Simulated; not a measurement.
# GaH4+ (singlet): B2PLYP, RKS PBE0, RPA-PBE over a scan of the distance H3–H5, cc-pVDZ

Aim: run GaH4+ (singlet) with these functionals over a scan of the distance H3–H5, and hold them against the top wave-function level at the same points.

The runs use an electronic-structure code, Gaussian basis; cc-pVDZ, all electrons in the functionals, frozen cores in the correlation of double hybrids and RPA.

To be run: B2PLYP, RKS PBE0, RPA-PBE, at 0.620 Å; 0.687 Å; 0.765 Å; 0.841 Å; 0.911 Å; 1.035 Å; 1.227 Å; 1.446 Å; 1.662 Å; 2.057 Å; 2.615 Å (not every functional at every point).

45 further runs of the same task are left out: 24 for a known fault of the program, 16 that didn't finish, 5 set aside as unsound or not needed.

### 1 What is computed

The geometry derives from a PBE0/def2-TZVP stationary point (not a proven minimum). One bond is set to the value named and the two fragments are kept rigid. No spin-orbit coupling is included. The filled d shell of Ga may be among the frozen orbitals whatever the setting's name suggests; the logs give the count.

5 atoms, charge 1, spin multiplicity 1.

Atoms are counted from 1 here; the program's logs count them from 0.

Bond lengths: Ga1–H2 1.527 Å, Ga1–H4 1.527 Å, H3–H5 0.765 Å. Angles: H2–Ga1–H4 169.3°.

No dispersion term is added.

The geometry shown and the zero of energy belong to the point 0.765 Å. The yardstick, FCI, and other wave-function levels (R restricted, U unrestricted, valence and pair active spaces) come from earlier runs.

### 2 B2PLYP, 0.620 Å

Contents of in.yaml:

```yaml
crystal:
  periodic: [false, false, false]
  atoms:
    - {symbol: Ga, position_ang: [0.000000, -0.001982, -0.055194]}
    - {symbol: H, position_ang: [0.000000, 1.518691, -0.197915]}
    - {symbol: H, position_ang: [0.000000, 0.380540, 2.106890]}
    - {symbol: H, position_ang: [0.000000, -1.522655, -0.197915]}
    - {symbol: H, position_ang: [0.000000, -0.239460, 2.106890]}
basis:
  gaussian: {orbitals: cc-pVDZ}
total_charge: 1
hamiltonian: {xc: {name: B2PLYP}}
correlation: {electrons: outside_noble_gas}
```

Started as:

```bash
$ dft run in.yaml --threads 1 --pin off --events-out ev --progress --plain --max-ram 2393MiB
```

The log of the run (excerpt; [...] marks lines left out):

```text
Functional definition: B2PLYP
  name "B2PLYP"
  cite "Grimme, J. Chem. Phys. 124, 034108 (2006) doi:10.1063/1.2148954"
  cite "Becke, Phys. Rev. A 38, 3098 (1988) doi:10.1103/PhysRevA.38.3098"
  cite "Lee, Yang & Parr, Phys. Rev. B 37, 785 (1988) doi:10.1103/PhysRevB.37.785"
[...]
492 factors; integrals over basis functions are off by at most 1.4e-3 eV
[...]
mean field -52420.14713892 eV, -1926.4048757034 hartree, gradient 1.7e-6 eV, S^2 0.000000; 0 other end points of the search recorded, 0 dependent functions left out
14 core orbitals not correlated: weight in the atoms' cores, before any rotation towards them, 0.996 or more for the frozen orbitals, at most 0.003 for the correlated occupied ones
reference -52420.14727137 eV, -1926.4048805709 hartree; 3, 3 occupied and 30, 30 virtual orbitals, 492 factors
second order -2.56793945 eV of doubles, -0.00000000 eV of singles
Total energy: -52420.84061502 eV, -1926.4303604802 hartree
```

It took 1.3 s on 1 thread of Arm Neoverse V1, shared host.

### 3 B2PLYP, 0.687 Å

Contents of in.yaml:

```yaml
crystal:
  periodic: [false, false, false]
  atoms:
    - {symbol: Ga, position_ang: [0.000000, -0.001067, -0.055194]}
    - {symbol: H, position_ang: [0.000000, 1.519606, -0.197915]}
    - {symbol: H, position_ang: [0.000000, 0.381455, 2.106890]}
    - {symbol: H, position_ang: [0.000000, -1.521740, -0.197915]}
    - {symbol: H, position_ang: [0.000000, -0.305545, 2.106890]}
basis:
  gaussian: {orbitals: cc-pVDZ}
total_charge: 1
hamiltonian: {xc: {name: B2PLYP}}
correlation: {electrons: outside_noble_gas}
```

The command is unchanged.

The log of the run (excerpt; [...] marks lines left out):

```text
Functional definition: B2PLYP
  name "B2PLYP"
  cite "Grimme, J. Chem. Phys. 124, 034108 (2006) doi:10.1063/1.2148954"
  cite "Becke, Phys. Rev. A 38, 3098 (1988) doi:10.1103/PhysRevA.38.3098"
  cite "Lee, Yang & Parr, Phys. Rev. B 37, 785 (1988) doi:10.1103/PhysRevB.37.785"
[...]
492 factors; integrals over basis functions are off by at most 1.3e-3 eV
[...]
mean field -52420.53072683 eV, -1926.4189722990 hartree, gradient 7.5e-6 eV, S^2 0.000000; 0 other end points of the search recorded, 0 dependent functions left out
14 core orbitals not correlated: weight in the atoms' cores, before any rotation towards them, 0.996 or more for the frozen orbitals, at most 0.002 for the correlated occupied ones
reference -52420.53085875 eV, -1926.4189771471 hartree; 3, 3 occupied and 30, 30 virtual orbitals, 492 factors
second order -2.60009347 eV of doubles, -0.00000000 eV of singles
Total energy: -52421.23288399 eV, -1926.4447760987 hartree
```

Run time: 1.3 s. Hardware: 1 thread of Arm Neoverse V1, shared host.

### 4 B2PLYP, 0.765 Å

Contents of in.yaml:

```yaml
crystal:
  periodic: [false, false, false]
  atoms:
    - {symbol: Ga, position_ang: [0.000000, 0.000000, -0.055194]}
    - {symbol: H, position_ang: [0.000000, 1.520673, -0.197915]}
    - {symbol: H, position_ang: [0.000000, 0.382522, 2.106890]}
    - {symbol: H, position_ang: [0.000000, -1.520673, -0.197915]}
    - {symbol: H, position_ang: [0.000000, -0.382522, 2.106890]}
basis:
  gaussian: {orbitals: cc-pVDZ}
total_charge: 1
hamiltonian: {xc: {name: B2PLYP}}
correlation: {electrons: outside_noble_gas}
```

Same command.

The log of the run (excerpt; [...] marks lines left out):

```text
Functional definition: B2PLYP
  name "B2PLYP"
  cite "Grimme, J. Chem. Phys. 124, 034108 (2006) doi:10.1063/1.2148954"
  cite "Becke, Phys. Rev. A 38, 3098 (1988) doi:10.1103/PhysRevA.38.3098"
  cite "Lee, Yang & Parr, Phys. Rev. B 37, 785 (1988) doi:10.1103/PhysRevB.37.785"
[...]
492 factors; integrals over basis functions are off by at most 1.5e-3 eV
[...]
mean field -52420.66052830 eV, -1926.4237424152 hartree, gradient 5.4e-6 eV, S^2 0.000000; 0 other end points of the search recorded, 0 dependent functions left out
14 core orbitals not correlated: weight in the atoms' cores, before any rotation towards them, 0.996 or more for the frozen orbitals, at most 0.002 for the correlated occupied ones
reference -52420.66065976 eV, -1926.4237472463 hartree; 3, 3 occupied and 30, 30 virtual orbitals, 492 factors
second order -2.63768467 eV of doubles, -0.00000000 eV of singles
Total energy: -52421.37283462 eV, -1926.4499191897 hartree
```

Run time: 1.3 s. Hardware: 1 thread of Arm Neoverse V1, shared host.

### 5 B2PLYP, 0.841 Å

Contents of in.yaml:

```yaml
crystal:
  periodic: [false, false, false]
  atoms:
    - {symbol: Ga, position_ang: [0.000000, 0.001038, -0.055194]}
    - {symbol: H, position_ang: [0.000000, 1.521711, -0.197915]}
    - {symbol: H, position_ang: [0.000000, 0.383560, 2.106890]}
    - {symbol: H, position_ang: [0.000000, -1.519635, -0.197915]}
    - {symbol: H, position_ang: [0.000000, -0.457440, 2.106890]}
basis:
  gaussian: {orbitals: cc-pVDZ}
total_charge: 1
hamiltonian: {xc: {name: B2PLYP}}
correlation: {electrons: outside_noble_gas}
```

The command is unchanged.

The log of the run (excerpt; [...] marks lines left out):

```text
Functional definition: B2PLYP
  name "B2PLYP"
  cite "Grimme, J. Chem. Phys. 124, 034108 (2006) doi:10.1063/1.2148954"
  cite "Becke, Phys. Rev. A 38, 3098 (1988) doi:10.1103/PhysRevA.38.3098"
  cite "Lee, Yang & Parr, Phys. Rev. B 37, 785 (1988) doi:10.1103/PhysRevB.37.785"
[...]
494 factors; integrals over basis functions are off by at most 1.3e-3 eV
[...]
mean field -52420.57974702 eV, -1926.4207737578 hartree, gradient 6.5e-6 eV, S^2 0.000000; 0 other end points of the search recorded, 0 dependent functions left out
14 core orbitals not correlated: weight in the atoms' cores, before any rotation towards them, 0.996 or more for the frozen orbitals, at most 0.002 for the correlated occupied ones
reference -52420.57987831 eV, -1926.4207785828 hartree; 3, 3 occupied and 30, 30 virtual orbitals, 494 factors
second order -2.67497431 eV of doubles, -0.00000000 eV of singles
Total energy: -52421.30212138 eV, -1926.4473205258 hartree
```

Run time: 1.4 s. Hardware: 1 thread of Arm Neoverse V1, shared host.

From 0.765 Å: +0.071 eV.

### 6 B2PLYP, 0.911 Å

Contents of in.yaml:

```yaml
crystal:
  periodic: [false, false, false]
  atoms:
    - {symbol: Ga, position_ang: [0.000000, 0.001995, -0.055194]}
    - {symbol: H, position_ang: [0.000000, 1.522668, -0.197915]}
    - {symbol: H, position_ang: [0.000000, 0.384517, 2.106890]}
    - {symbol: H, position_ang: [0.000000, -1.518678, -0.197915]}
    - {symbol: H, position_ang: [0.000000, -0.526483, 2.106890]}
basis:
  gaussian: {orbitals: cc-pVDZ}
total_charge: 1
hamiltonian: {xc: {name: B2PLYP}}
correlation: {electrons: outside_noble_gas}
```

Same command.

The log of the run (excerpt; [...] marks lines left out):

```text
Functional definition: B2PLYP
  name "B2PLYP"
  cite "Grimme, J. Chem. Phys. 124, 034108 (2006) doi:10.1063/1.2148954"
  cite "Becke, Phys. Rev. A 38, 3098 (1988) doi:10.1103/PhysRevA.38.3098"
  cite "Lee, Yang & Parr, Phys. Rev. B 37, 785 (1988) doi:10.1103/PhysRevB.37.785"
[...]
494 factors; integrals over basis functions are off by at most 1.3e-3 eV
[...]
mean field -52420.39219044 eV, -1926.4138811808 hartree, gradient 8.2e-6 eV, S^2 0.000000; 0 other end points of the search recorded, 0 dependent functions left out
14 core orbitals not correlated: weight in the atoms' cores, before any rotation towards them, 0.996 or more for the frozen orbitals, at most 0.002 for the correlated occupied ones
reference -52420.39232199 eV, -1926.4138860151 hartree; 3, 3 occupied and 30, 30 virtual orbitals, 494 factors
second order -2.71053546 eV of doubles, -0.00000000 eV of singles
Total energy: -52421.12416657 eV, -1926.4407808072 hartree
```

Run time: 2.5 s. Hardware: 1 thread of Arm Neoverse V1, shared host.

From 0.765 Å: +0.249 eV.

### 7 B2PLYP, 1.035 Å

Contents of in.yaml:

```yaml
crystal:
  periodic: [false, false, false]
  atoms:
    - {symbol: Ga, position_ang: [0.000000, 0.003689, -0.055194]}
    - {symbol: H, position_ang: [0.000000, 1.524362, -0.197915]}
    - {symbol: H, position_ang: [0.000000, 0.386211, 2.106890]}
    - {symbol: H, position_ang: [0.000000, -1.516984, -0.197915]}
    - {symbol: H, position_ang: [0.000000, -0.648789, 2.106890]}
basis:
  gaussian: {orbitals: cc-pVDZ}
total_charge: 1
hamiltonian: {xc: {name: B2PLYP}}
correlation: {electrons: outside_noble_gas}
```

The command is unchanged.

The log of the run (excerpt; [...] marks lines left out):

```text
Functional definition: B2PLYP
  name "B2PLYP"
  cite "Grimme, J. Chem. Phys. 124, 034108 (2006) doi:10.1063/1.2148954"
  cite "Becke, Phys. Rev. A 38, 3098 (1988) doi:10.1103/PhysRevA.38.3098"
  cite "Lee, Yang & Parr, Phys. Rev. B 37, 785 (1988) doi:10.1103/PhysRevB.37.785"
[...]
495 factors; integrals over basis functions are off by at most 1.3e-3 eV
[...]
mean field -52419.91078037 eV, -1926.3961896870 hartree, gradient 7.6e-6 eV, S^2 0.000000; 0 other end points of the search recorded, 0 dependent functions left out
14 core orbitals not correlated: weight in the atoms' cores, before any rotation towards them, 0.996 or more for the frozen orbitals, at most 0.002 for the correlated occupied ones
reference -52419.91091329 eV, -1926.3961945716 hartree; 3, 3 occupied and 30, 30 virtual orbitals, 495 factors
second order -2.77812936 eV of doubles, -0.00000000 eV of singles
Total energy: -52420.66100822 eV, -1926.4237600517 hartree
```

Wall time 1.3 s (1 thread of Arm Neoverse V1, shared host).

From 0.765 Å: +0.712 eV.

### 8 B2PLYP, 1.227 Å

Contents of in.yaml:

```yaml
crystal:
  periodic: [false, false, false]
  atoms:
    - {symbol: Ga, position_ang: [0.000000, 0.006313, -0.055194]}
    - {symbol: H, position_ang: [0.000000, 1.526986, -0.197915]}
    - {symbol: H, position_ang: [0.000000, 0.388835, 2.106890]}
    - {symbol: H, position_ang: [0.000000, -1.514360, -0.197915]}
    - {symbol: H, position_ang: [0.000000, -0.838165, 2.106890]}
basis:
  gaussian: {orbitals: cc-pVDZ}
total_charge: 1
hamiltonian: {xc: {name: B2PLYP}}
correlation: {electrons: outside_noble_gas}
```

Launched as before.

The log of the run (excerpt; [...] marks lines left out):

```text
Functional definition: B2PLYP
  name "B2PLYP"
  cite "Grimme, J. Chem. Phys. 124, 034108 (2006) doi:10.1063/1.2148954"
  cite "Becke, Phys. Rev. A 38, 3098 (1988) doi:10.1103/PhysRevA.38.3098"
  cite "Lee, Yang & Parr, Phys. Rev. B 37, 785 (1988) doi:10.1103/PhysRevB.37.785"
[...]
497 factors; integrals over basis functions are off by at most 1.3e-3 eV
[...]
mean field -52419.01979014 eV, -1926.3634464000 hartree, gradient 3.3e-6 eV, S^2 0.000000; 0 other end points of the search recorded, 0 dependent functions left out
14 core orbitals not correlated: weight in the atoms' cores, before any rotation towards them, 0.996 or more for the frozen orbitals, at most 0.002 for the correlated occupied ones
reference -52419.01992475 eV, -1926.3634513468 hartree; 3, 3 occupied and 30, 30 virtual orbitals, 497 factors
second order -2.90033433 eV of doubles, -0.00000000 eV of singles
Total energy: -52419.80301502 eV, -1926.3922293834 hartree
```

It took 1.4 s on 1 thread of Arm Neoverse V1, shared host.

From 0.765 Å: +1.570 eV.

### 9 B2PLYP, 1.446 Å

Contents of in.yaml:

```yaml
crystal:
  periodic: [false, false, false]
  atoms:
    - {symbol: Ga, position_ang: [0.000000, 0.009306, -0.055194]}
    - {symbol: H, position_ang: [0.000000, 1.529979, -0.197915]}
    - {symbol: H, position_ang: [0.000000, 0.391828, 2.106890]}
    - {symbol: H, position_ang: [0.000000, -1.511367, -0.197915]}
    - {symbol: H, position_ang: [0.000000, -1.054172, 2.106890]}
basis:
  gaussian: {orbitals: cc-pVDZ}
total_charge: 1
magnetization: {spin_polarized: true, initial_magnetization: 0}
hamiltonian: {xc: {name: B2PLYP}}
correlation: {electrons: outside_noble_gas}
```

Launched as before.

The log of the run (excerpt; [...] marks lines left out):

```text
Functional definition: B2PLYP
  name "B2PLYP"
  cite "Grimme, J. Chem. Phys. 124, 034108 (2006) doi:10.1063/1.2148954"
  cite "Becke, Phys. Rev. A 38, 3098 (1988) doi:10.1103/PhysRevA.38.3098"
  cite "Lee, Yang & Parr, Phys. Rev. B 37, 785 (1988) doi:10.1103/PhysRevB.37.785"
[...]
497 factors; integrals over basis functions are off by at most 1.4e-3 eV
[...]
mean field -52418.00461119 eV, -1926.3261392617 hartree, gradient 1.5e-6 eV, S^2 0.019412; 3 other end points of the search recorded, 0 dependent functions left out
14 core orbitals not correlated: weight in the atoms' cores, before any rotation towards them, 0.996 or more for the frozen orbitals, at most 0.002 for the correlated occupied ones
reference -52418.00474758 eV, -1926.3261442737 hartree; 3, 3 occupied and 30, 30 virtual orbitals, 497 factors
second order -3.03322714 eV of doubles, -0.00000000 eV of singles
Total energy: -52418.82371890 eV, -1926.3562409149 hartree
```

Run time: 5.5 s. Hardware: 1 thread of Arm Neoverse V1, shared host.

From the report: ⟨S²⟩ of the determinant 0.019 (pure singlet: 0.00).

From 0.765 Å: +2.549 eV.

(Part 1 of 3 ends here.)
